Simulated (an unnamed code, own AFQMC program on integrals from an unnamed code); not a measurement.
# Se₂+ (doublet): AFQMC on the coupled-cluster ladder, cc-pVDZ, part 2 of 2

unnamed code, Gaussian basis, and an in-house AFQMC program on its integrals; all values are calculated; cc-pVDZ, frozen cores. Earlier steps stand in the parts before.

**15. Phaseless AFQMC, CID trial on UHF (settings varied)**

It reads the integrals that the CCSD(T) run on this determinant wrote.

Run with:

```sh
> afqmc ham --method phaseless --trial cid --walkers 10 --populations 1 --least-time 40 --time-step 0.02 --steps-per-block 25 --equilibration-blocks 20 --max-blocks 120 --target-error 0.0008 --factor-cut 1e-05 --start determinant --seed 754 --taylor-order 4
```

The log of the run:

```text
orbitals 26  electrons 6 5  factors 192 of 658
reference energy -4799.32527319 Eh
CCSD correlation -0.22220882 Eh in 16 cycles, weight of the determinant in the CISD state 0.7042
energy of the start -4799.543226 Eh
 block  time / (1/Eh)  mean weight  energy / Eh
     1     0.500  0.9860  -4799.531980
     2     1.000  1.0032  -4799.532628
     3     1.500  1.0003  -4799.536073
     4     2.000  1.0085  -4799.535541
     5     2.500  1.0019  -4799.548404
     6     3.000  0.9947  -4799.546461
     7     3.500  0.9796  -4799.545222
     8     4.000  1.0091  -4799.559203
     9     4.500  1.0003  -4799.556872
    10     5.000  1.0057  -4799.561971
    13     6.500  1.0070  -4799.549702
    16     8.000  1.0065  -4799.568055
    19     9.500  0.9924  -4799.556292
    22    11.000  1.0103  -4799.544335
    25    12.500  1.0007  -4799.567257
    28    14.000  0.9938  -4799.547785
    31    15.500  1.0040  -4799.571234
    34    17.000  1.0115  -4799.573774
    37    18.500  1.0079  -4799.563752
    40    20.000  1.0062  -4799.552901
    43    21.500  0.9938  -4799.571804
    46    23.000  0.9671  -4799.614690
    49    24.500  1.0024  -4799.527858
    52    26.000  0.9951  -4799.565795
    55    27.500  0.9714  -4799.574019
    58    29.000  1.0127  -4799.559791
    61    30.500  1.0149  -4799.589758
    64    32.000  0.9913  -4799.598107
    67    33.500  0.9972  -4799.569560
    70    35.000  1.0115  -4799.579056
    73    36.500  0.9933  -4799.575410
    76    38.000  1.0162  -4799.562231
    79    39.500  0.9954  -4799.582780
    82    41.000  1.0059  -4799.575692
    85    42.500  0.9956  -4799.546733
    88    44.000  1.0085  -4799.580849
    91    45.500  1.0059  -4799.561982
    94    47.000  1.0020  -4799.541564
    97    48.500  1.0064  -4799.584893
   100    50.000  1.0006  -4799.580017
   103    51.500  1.0090  -4799.528030
   106    53.000  1.0079  -4799.611650
   109    54.500  1.0008  -4799.544417
   112    56.000  0.9853  -4799.549762
   115    57.500  1.0001  -4799.578270
   118    59.000  0.9932  -4799.581024
   121    60.500  0.9911  -4799.556032
   124    62.000  0.9870  -4799.567708
   127    63.500  0.9913  -4799.561544
   130    65.000  0.9968  -4799.537819
   133    66.500  1.0037  -4799.565669
   136    68.000  1.0159  -4799.576966
   139    69.500  0.9996  -4799.584080
blocks merged  error / Eh  count
     1  0.001681  120
     2  0.002132  60
     4  0.002574  30
     8  0.002186  15
energy -4799.565824 +/- 0.002574 Eh
```

Hardware: 1 thread of Arm Neoverse V1, shared host.

Energy -130602.8395 ± 0.0700 eV. The run doesn't count as converged. Caveats: constraint bias not in the error; error above the target.

**16. CCSD(T) on ROHF**

The input, in.yaml:

```yaml
crystal:
  periodic: [false, false, false]
  atoms:
    - {symbol: Se, position_ang: [0.000000, 0.000000, 0.000000]}
    - {symbol: Se, position_ang: [0.000000, 0.000000, 2.087000]}
basis:
  gaussian: {orbitals: cc-pVDZ}
total_charge: 1
magnetization: {spin_polarized: false, initial_magnetization: 1}
correlation: {method: ccsd_t, electrons: outside_noble_gas, hamiltonian_folder: ham}
```

Run with:

```sh
> dft run in.yaml --threads 1 --pin off --events-out ev --progress --plain --max-ram 1843MiB
```

The log of the run, shortened:

```text
Functional definition: HF
  name "HF"
  cite "Fock, Z. Phys. 61, 126 (1930) doi:10.1007/BF01340294"
  parent pbe
[...]
658 factors; integrals over basis functions are off by at most 1.1e-3 eV
[...]
mean field -130595.75106020 eV, -4799.3053304829 hartree, gradient 7.2e-7 eV, S^2 0.750000; 5 other end points of the search recorded, 0 dependent functions left out
[...]
28 core orbitals not correlated: weight in the atoms' cores, before any rotation towards them, 1.000 or more for the frozen orbitals, at most 0.000 for the correlated occupied ones
reference -130595.75106020 eV, -4799.3053304829 hartree; 6, 5 occupied and 20, 21 virtual orbitals, 658 factors
second order -6.21224157 eV of doubles, -0.08622335 eV of singles
cycle   1  -6.61392351 eV  change    2.6e-6 eV  update   1.5e-6
perturbative correction -0.33632501 eV, -0.0123597163 hartree
Total energy: -130602.70130873 eV, -4799.5607474052 hartree
```

It took 12 s on 1 thread of Arm Neoverse V1, shared host.

From the report: correlation -6.9502 eV; T1 0.016; largest double amplitude 0.17.

This run also writes the integrals to the folder ham.

**17. CCSDT(Q) on ROHF**

Changes to in.yaml since step 16:

```diff
@@ -9,2 +9,2 @@
 magnetization: {spin_polarized: false, initial_magnetization: 1}
-correlation: {method: ccsd_t, electrons: outside_noble_gas, hamiltonian_folder: ham}
+correlation: {method: ccsdt_q, electrons: outside_noble_gas}
```

The command is unchanged.

The log of the run, shortened:

```text
Functional definition: HF
  name "HF"
  cite "Fock, Z. Phys. 61, 126 (1930) doi:10.1007/BF01340294"
  parent pbe
[...]
1067 factors; integrals over basis functions are off by at most 1.1e-7 eV
[...]
mean field -130595.75125191 eV, -4799.3053375281 hartree, gradient 1.3e-6 eV, S^2 0.750000; 5 other end points of the search recorded, 0 dependent functions left out
[...]
reference -130595.75125191 eV, -4799.3053375281 hartree; 6, 5 occupied and 20, 21 virtual orbitals, 1067 factors
second order -6.21222200 eV of doubles, -0.08622351 eV of singles
cycle   1  -6.30721195 eV  change   -6.3e-3 eV  update   1.1e-1
[...]
cycle  15  -6.96204070 eV  change    4.7e-7 eV  update   8.4e-7
perturbative correction -0.05134563 eV, -0.0018869171 hartree
Total energy: -130602.76463824 eV, -4799.5630747219 hartree
```

It took 22 s on 1 thread of Arm Neoverse V1, shared host.

From the report: correlation -7.0134 eV; T1 0.016; largest double amplitude 0.20.

**18. Phaseless AFQMC, CISD trial on ROHF**

It reads the integrals that the CCSD(T) run on this determinant wrote.

Run with:

```sh
> afqmc ham --method phaseless --trial cisd --walkers 60 --populations 1 --least-time 40 --time-step 0.005 --steps-per-block 50 --equilibration-blocks 28 --max-blocks 300 --target-error 0.0004 --factor-cut 1e-05 --start spin_pure --seed 3288 --release-times 0.24,0.51,0.99,1.62,2.4 --release-step 0.03 --release-every 4 --taylor-order 6
```

The log of the run:

```text
orbitals 26  electrons 6 5  factors 192 of 658
reference energy -4799.30533048 Eh
CCSD correlation -0.24305715 Eh in 10 cycles, weight of the determinant in the CISD state 0.8523
energy of the start -4799.548385 Eh
 block  time / (1/Eh)  mean weight  energy / Eh
     1     0.250  0.9989  -4799.544153
     2     0.500  0.9995  -4799.546451
     3     0.750  0.9977  -4799.547164
     4     1.000  1.0001  -4799.551260
     5     1.250  0.9990  -4799.555321
     6     1.500  1.0011  -4799.560021
     7     1.750  1.0021  -4799.561727
     8     2.000  0.9998  -4799.559014
     9     2.250  0.9995  -4799.574008
    10     2.500  0.9989  -4799.554700
    17     4.250  0.9994  -4799.558880
    25     6.250  1.0009  -4799.571167
    33     8.250  1.0000  -4799.570092
    41    10.250  0.9995  -4799.560763
    49    12.250  0.9993  -4799.560065
    57    14.250  1.0005  -4799.563469
    65    16.250  0.9998  -4799.563622
    73    18.250  1.0009  -4799.565262
    81    20.250  0.9980  -4799.562141
    89    22.250  1.0003  -4799.561194
    97    24.250  1.0004  -4799.556720
   105    26.250  0.9977  -4799.564986
   113    28.250  0.9992  -4799.562542
   121    30.250  0.9985  -4799.556299
   129    32.250  0.9994  -4799.551274
   137    34.250  0.9988  -4799.557443
   145    36.250  0.9991  -4799.558842
   153    38.250  1.0005  -4799.562099
   161    40.250  1.0039  -4799.558876
   169    42.250  1.0009  -4799.554769
   177    44.250  0.9971  -4799.557974
   185    46.250  1.0005  -4799.563665
   193    48.250  0.9995  -4799.562035
   201    50.250  1.0002  -4799.555917
   209    52.250  0.9994  -4799.564958
   217    54.250  1.0007  -4799.567476
   225    56.250  0.9971  -4799.555536
   233    58.250  0.9981  -4799.573765
   241    60.250  0.9986  -4799.560986
   249    62.250  1.0004  -4799.556979
   257    64.250  1.0017  -4799.560069
   265    66.250  1.0001  -4799.562683
   273    68.250  0.9987  -4799.570706
   281    70.250  0.9987  -4799.558436
   289    72.250  0.9991  -4799.562813
   297    74.250  0.9999  -4799.554790
   305    76.250  0.9987  -4799.561466
   313    78.250  0.9982  -4799.553567
   321    80.250  0.9993  -4799.559454
blocks merged  error / Eh  count
     1  0.000429  300
     2  0.000519  150
     4  0.000618  75
     8  0.000717  37
    16  0.000694  18
    32  0.000650  9
released: time / (1/Eh)  energy / Eh  error  mean overlap
  0.24  -4799.561403  0.000731  0.9958
  0.51  -4799.561729  0.000795  1.0089
  0.99  -4799.560962  0.000724  1.0375
  1.62  -4799.561940  0.000658  1.0301
  2.40  -4799.563534  0.001076  1.0116
energy -4799.560848 +/- 0.000717 Eh
```

Energy -130602.7041 ± 0.0195 eV. Caveats: constraint bias not in the error; error above the target.

**19. Phaseless AFQMC, single-determinant trial on ROHF**

It reads the integrals that the CCSD(T) run on this determinant wrote.

Run with:

```sh
> afqmc ham --method phaseless --trial hf --walkers 120 --populations 1 --least-time 40 --time-step 0.005 --steps-per-block 20 --equilibration-blocks 112 --max-blocks 600 --target-error 0.0012000000000000001 --factor-cut 1e-05 --start spin_pure --seed 2700 --taylor-order 6
```

The log of the run:

```text
orbitals 26  electrons 6 5  factors 192 of 658
reference energy -4799.30533048 Eh
CCSD correlation -0.24305715 Eh in 10 cycles, weight of the determinant in the CISD state 0.8523
energy of the start -4799.305345 Eh
 block  time / (1/Eh)  mean weight  energy / Eh
     1     0.100  1.0010  -4799.346050
     2     0.200  1.0018  -4799.377190
     3     0.300  1.0000  -4799.399106
     4     0.400  1.0018  -4799.421114
     5     0.500  1.0013  -4799.438181
     6     0.600  1.0009  -4799.449355
     7     0.700  1.0010  -4799.460302
     8     0.800  1.0015  -4799.480206
     9     0.900  1.0002  -4799.495299
    10     1.000  1.0018  -4799.504122
    18     1.800  1.0000  -4799.509722
    35     3.500  1.0000  -4799.511094
    52     5.200  1.0001  -4799.570442
    69     6.900  0.9992  -4799.582983
    86     8.600  0.9995  -4799.665136
   103    10.300  1.0002  -4799.568582
   120    12.000  0.9991  -4799.518229
   137    13.700  1.0004  -4799.538600
   154    15.400  0.9994  -4799.535706
   171    17.100  1.0000  -4799.622045
   188    18.800  1.0035  -4799.567329
   205    20.500  0.9994  -4799.536121
   222    22.200  0.9993  -4799.558588
   239    23.900  0.9994  -4799.525276
   256    25.600  0.9998  -4799.549058
   273    27.300  1.0000  -4799.554790
   290    29.000  0.9988  -4799.536871
   307    30.700  1.0003  -4799.540190
   324    32.400  1.0001  -4799.559836
   341    34.100  0.9979  -4799.529884
   358    35.800  0.9998  -4799.574673
   375    37.500  0.9989  -4799.542789
   392    39.200  0.9993  -4799.611340
   409    40.900  0.9999  -4799.521128
   426    42.600  0.9996  -4799.589410
   443    44.300  0.9985  -4799.550204
   460    46.000  1.0002  -4799.564639
   477    47.700  1.0011  -4799.546473
   494    49.400  0.9998  -4799.531008
   511    51.100  0.9988  -4799.524590
   528    52.800  0.9992  -4799.549791
   545    54.500  0.9998  -4799.553047
   562    56.200  0.9995  -4799.570931
   579    57.900  0.9994  -4799.551334
   596    59.600  1.0026  -4799.524943
   613    61.300  0.9997  -4799.547987
   630    63.000  1.0005  -4799.547460
   647    64.700  1.0003  -4799.548021
   664    66.400  1.0008  -4799.557542
   681    68.100  0.9985  -4799.556934
   698    69.800  1.0004  -4799.577620
blocks merged  error / Eh  count
     1  0.000916  600
     2  0.001235  300
     4  0.001664  150
     8  0.002130  75
    16  0.002685  37
    32  0.002874  18
    64  0.003285  9
energy -4799.550041 +/- 0.002874 Eh
```

Energy -130602.4100 ± 0.0782 eV. Caveats: constraint bias not in the error; error above the target.

**20. Free-projection AFQMC, CISD trial on ROHF**

It reads the integrals that the CCSD(T) run on this determinant wrote.

Run with:

```sh
> afqmc ham --method free --trial cisd --walkers 60 --time-step 0.03 --max-blocks 80 --target-error 0.0004 --factor-cut 1e-05 --seed 2300 --times 0,0.21,0.42,0.81,1.2,1.8,2.4,3 --taylor-order 8
```

The log of the run:

```text
orbitals 26  electrons 6 5  factors 192 of 658
reference energy -4799.30533048 Eh
CCSD correlation -0.24305715 Eh in 10 cycles, weight of the determinant in the CISD state 0.8523
repeat  energy at the last time / Eh  error
    10  -4799.561746  0.001753
    20  -4799.560735  0.001197
    30  -4799.561224  0.000979
    40  -4799.561591  0.000830
    50  -4799.562411  0.000780
    60  -4799.561916  0.000669
    70  -4799.562186  0.000642
    80  -4799.562237  0.000617
time / (1/Eh)  energy / Eh  error  mean overlap
  0.00  -4799.548600  0.000280  1.1739
  0.21  -4799.553402  0.000274  1.1781
  0.42  -4799.556300  0.000305  1.1849
  0.81  -4799.559212  0.000346  1.1869
  1.20  -4799.561157  0.000421  1.1935
  1.80  -4799.562115  0.000459  1.1948
  2.40  -4799.561922  0.000620  1.2072
  3.00  -4799.562237  0.000617  1.2195
energy -4799.562237 +/- 0.000617 Eh
```

Energy -130602.7419 ± 0.0168 eV. Caveats: remainder of the start not in the error; error above the target.

**21. Phaseless AFQMC, CID trial on ROHF (settings varied)**

It reads the integrals that the CCSD(T) run on this determinant wrote.

Run with:

```sh
> afqmc ham --method phaseless --trial cid --walkers 10 --populations 1 --least-time 40 --time-step 0.02 --steps-per-block 25 --equilibration-blocks 20 --max-blocks 120 --target-error 0.0008 --factor-cut 1e-05 --start determinant --seed 754 --taylor-order 4
```

The log of the run:

```text
orbitals 26  electrons 6 5  factors 192 of 658
reference energy -4799.30533048 Eh
CCSD correlation -0.24305715 Eh in 10 cycles, weight of the determinant in the CISD state 0.8523
energy of the start -4799.545485 Eh
 block  time / (1/Eh)  mean weight  energy / Eh
     1     0.500  0.9885  -4799.542596
     2     1.000  1.0080  -4799.553446
     3     1.500  1.0012  -4799.549026
     4     2.000  1.0081  -4799.552067
     5     2.500  1.0017  -4799.570815
     6     3.000  0.9950  -4799.552920
     7     3.500  0.9776  -4799.551569
     8     4.000  1.0077  -4799.547869
     9     4.500  0.9987  -4799.546670
    10     5.000  1.0026  -4799.555344
    13     6.500  1.0119  -4799.549730
    16     8.000  1.0039  -4799.559716
    19     9.500  0.9918  -4799.546431
    22    11.000  1.0059  -4799.558659
    25    12.500  0.9997  -4799.556295
    28    14.000  0.9944  -4799.549357
    31    15.500  1.0043  -4799.578843
    34    17.000  1.0044  -4799.561553
    37    18.500  1.0131  -4799.587085
    40    20.000  1.0038  -4799.561087
    43    21.500  0.9925  -4799.561221
    46    23.000  0.9943  -4799.555251
    49    24.500  1.0115  -4799.556300
    52    26.000  0.9970  -4799.572002
    55    27.500  0.9907  -4799.557999
    58    29.000  1.0197  -4799.552230
    61    30.500  1.0094  -4799.567517
    64    32.000  1.0031  -4799.547939
    67    33.500  1.0048  -4799.552944
    70    35.000  1.0105  -4799.556697
    73    36.500  0.9931  -4799.545035
    76    38.000  1.0098  -4799.558849
    79    39.500  0.9966  -4799.555385
    82    41.000  1.0036  -4799.551509
    85    42.500  1.0088  -4799.546656
    88    44.000  1.0106  -4799.557639
    91    45.500  1.0092  -4799.550667
    94    47.000  1.0056  -4799.555327
    97    48.500  1.0081  -4799.567203
   100    50.000  0.9922  -4799.592951
   103    51.500  1.0027  -4799.553476
   106    53.000  1.0098  -4799.610342
   109    54.500  1.0000  -4799.561540
   112    56.000  0.9871  -4799.565583
   115    57.500  1.0049  -4799.546265
   118    59.000  0.9892  -4799.541502
   121    60.500  0.9902  -4799.548955
   124    62.000  0.9903  -4799.576304
   127    63.500  0.9916  -4799.555276
   130    65.000  1.0014  -4799.557062
   133    66.500  1.0036  -4799.550206
   136    68.000  1.0154  -4799.548042
   139    69.500  1.0083  -4799.553915
blocks merged  error / Eh  count
     1  0.001319  120
     2  0.001372  60
     4  0.001694  30
     8  0.001917  15
energy -4799.559921 +/- 0.001694 Eh
```

Energy -130602.6788 ± 0.0461 eV. Caveats: constraint bias not in the error; error above the target.

**22. AFQMC on the ladder**

On the UHF determinant, counted from CCSDT(Q) (a yardstick, not exact):

```
                                                             level   energy (eV)  from CCSDT(Q) (meV)  statistical error (meV)
                                                                HF  -130596.2937              +6469.3                                  
                                                               MP2  -130601.2048              +1558.2                                  
                                                              CCSD  -130602.3403               +422.7                                  
                                                           CCSD(T)  -130602.6516               +111.5                                  
                                                          CCSDT(Q)  -130602.7631                  0.0                                  
               Phaseless AFQMC, CISD trial, step 0.005, 60 walkers  -130602.7081                +54.9                     19.1
Phaseless AFQMC, single-determinant trial, step 0.005, 120 walkers  -130602.6499               +113.1                     43.9
          Free-projection AFQMC, CISD trial, step 0.03, 60 walkers  -130602.7358                +27.2                     23.3
```

On the ROHF determinant, counted from CCSDT(Q) (a yardstick, not exact):

```
                                                             level   energy (eV)  from CCSDT(Q) (meV)  statistical error (meV)
                                                                HF  -130595.7511              +7013.6                                  
                                                               MP2  -130602.0495               +715.1                                  
                                                              CCSD  -130602.3650               +399.7                                  
                                                           CCSD(T)  -130602.7013                +63.3                                  
                                                          CCSDT(Q)  -130602.7646                  0.0                                  
               Phaseless AFQMC, CISD trial, step 0.005, 60 walkers  -130602.7041                +60.6                     19.5
Phaseless AFQMC, single-determinant trial, step 0.005, 120 walkers  -130602.4100               +354.7                     78.2
          Free-projection AFQMC, CISD trial, step 0.03, 60 walkers  -130602.7419                +22.8                     16.8
                 Phaseless AFQMC, CID trial, step 0.02, 10 walkers  -130602.6788                +85.8                     46.1
```

The functionals' totals stand on their own zeros and serve differences with other points: PBE -130669.452 eV; r2SCAN -130688.011 eV; PBE0 -130673.205 eV; B3LYP -130690.642 eV; wB97M-V -130681.342 eV; B2PLYP -130665.706 eV.

**23. What came out**

The summary covers parts 1 to 2.

| quantity | value |
| --- | --- |
| CCSD(T) on UHF from CCSDT(Q) | +111.5 meV |
| Phaseless AFQMC, CISD trial on UHF from CCSDT(Q) | +54.9 ± 19.1 meV |
| Phaseless AFQMC, single-determinant trial on UHF from CCSDT(Q) | +113.1 ± 43.9 meV |
| Free-projection AFQMC, CISD trial on UHF from CCSDT(Q) | +27.2 ± 23.3 meV |
| CCSD(T) on ROHF from CCSDT(Q) | +63.3 meV |
| Phaseless AFQMC, CISD trial on ROHF from CCSDT(Q) | +60.6 ± 19.5 meV |
| Phaseless AFQMC, single-determinant trial on ROHF from CCSDT(Q) | +354.7 ± 78.2 meV |
| Free-projection AFQMC, CISD trial on ROHF from CCSDT(Q) | +22.8 ± 16.8 meV |

**Reading.** On UHF the phaseless walk with the CISD trial lies +54.9 meV from CCSDT(Q), within three error bars. Free projection has no constraint; at the last time it gives +27.2 ± 23.3 meV, and from a start that isn't spin pure other spins can mix in. On ROHF the phaseless walk with the CISD trial lies +60.6 meV from CCSDT(Q), 3 times its error bar. A single-determinant trial moves the result by +294.1 meV. Free projection has no constraint; at the last time it gives +22.8 ± 16.8 meV. Error bars are statistical and leave out the constraint, the time step and what remains of the start.
